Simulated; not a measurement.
# Cu(CO)(SiH3) (CH3CuOSi): inputs that go wrong

Aim: try 2 inputs for Cu(CO)(SiH3) (CH3CuOSi) as typed, read how each ends, and find what has to change.

Computed with an electronic-structure code, Gaussian basis. Level: the settings change from run to run.

**1. The geometry**

An earlier B3LYP-D4/def2-SVP relaxation fixed the geometry.

7 atoms, charge 0, spin multiplicity 1.

Atoms are counted from 1 here; the program's logs count them from 0.

Bond lengths: Cu1–C2 1.894 Å, Cu1–Si4 2.320 Å, C2–O3 1.131 Å, Si4–H5 1.504 Å, Si4–H6 1.504 Å, Si4–H7 1.504 Å. Angles: C2–Cu1–Si4 179.4°, Cu1–C2–O3 179.5°, Cu1–Si4–H5 113.8°, Cu1–Si4–H6 113.8°, Cu1–Si4–H7 113.7°, H5–Si4–H6 104.8°, H5–Si4–H7 104.8°, H6–Si4–H7 104.8°.

**2. Attempt 1**

Input file in.yaml:

```yaml
crystal:
  periodic: [false, false, false]
  atoms:
    - {symbol: Cu, position_ang: [0.059867, 0.129424, 0.800478]}
    - {symbol: C, position_ang: [-0.156410, 0.029299, 2.695831]}
    - {symbol: O, position_ang: [-0.032557, -0.113306, 3.876301]}
    - {symbol: Si, position_ang: [-0.043456, -0.037276, -1.424012]}
    - {symbol: H, position_ang: [1.369417, 0.347942, -2.004269]}
    - {symbol: H, position_ang: [-1.046321, 0.978040, -1.989403]}
    - {symbol: H, position_ang: [-0.236800, -1.319372, -1.961324]}
basis:
  gaussian: {orbitals: def2-TZVP, nuclear_model: gaussian}
hamiltonian: {xc: {name: HF}}
correlation: {method: mp2, frozen_orbitals: {Cu: 9}}
scf: {omitted_lower_state_checks: [starts]}
```

The run is started by

```
dft run in.yaml --threads 4 --pin off --events-out ev --progress --plain --max-ram 3916MiB
```

Output:

```text
Functional definition: HF
  name "HF"
  cite "Fock, Z. Phys. 61, 126 (1930) doi:10.1007/BF01340294"
  parent pbe
  exchange = exact_x
  correlation = 0
these checks for a lower state are left out or cut short: starts
Error: "frozen_orbitals" has no count for C
```

It took 0.05 s on 4 threads of Arm Neoverse V1, shared host.

Diagnosis: The program refused the input. Frozen orbitals are typed for one element alone, and the program wants a count for each. Its coordinates are also moved off the relaxed structure (shortest distance 1.20 Å, against 1.13 Å), and have to be restored too. Cure: leave frozen_orbitals out, or give every element a count that its core really has.

**3. Attempt 2**

Input file in.yaml:

```yaml
crystal:
  periodic: [false, false, false]
  atoms:
    - {symbol: Cu, position_ang: [-0.115480, 0.100579, 0.854952]}
    - {symbol: C, position_ang: [-0.251459, 0.090205, 2.879860]}
    - {symbol: O, position_ang: [-0.208716, 0.021207, 3.931025]}
    - {symbol: Si, position_ang: [-0.147714, 0.069191, -1.202665]}
    - {symbol: H, position_ang: [1.307245, 0.233112, -2.320672]}
    - {symbol: Xx, position_ang: [-1.102412, 0.891819, -2.080762]}
    - {symbol: H, position_ang: [-0.417549, -1.325759, -1.646938]}
basis:
  gaussian: {orbitals: aug-cc-pVDZ, fitting: {mean_field: cc-pVTZ-jkfit}, point_charges: [{charge: 0.50, position_ang: [4.265, 0.511, -0.541]}]}
magnetization: {spin_polarized: true, initial_magnetization: 0}
hamiltonian: {xc: {name: PBE0}, dispersion: d4}
scf: {lower_state_search: off}
output: {forces: true}
```

The command is unchanged.

Output:

```text
Error: YAML parse error: error: line 9 column 16: `Xx` is not an element symbol (H … Og, case-exact)
  --> <input>:9:16
   |
 7 |     - {symbol: Si, position_ang: [-0.147714, 0.069191, -1.202665]}
 8 |     - {symbol: H, position_ang: [1.307245, 0.233112, -2.320672]}
 9 |     - {symbol: Xx, position_ang: [-1.102412, 0.891819, -2.080762]}
   |                ^ `Xx` is not an element symbol (H … Og, case-exact)
10 |     - {symbol: H, position_ang: [-0.417549, -1.325759, -1.646938]}
11 | basis:
   |
```

It took 0.05 s on 4 threads of Arm Neoverse V1, shared host.

What is wrong: The program refused the input. An element symbol is wrong. Its coordinates are also moved off the relaxed structure (shortest distance 1.05 Å, against 1.13 Å), and have to be restored too. 

**4. Summary**

```tsv
attempt	level	ended	cause	time
1	MP2/def2-TZVP	refused	frozen orbitals are typed for one element alone, and the program wants a count for each	0.05 s
2	PBE0/aug-cc-pVDZ	refused	an element symbol is wrong	0.05 s
```

**Reading.** 2 refused. A refusal costs next to no computing time.
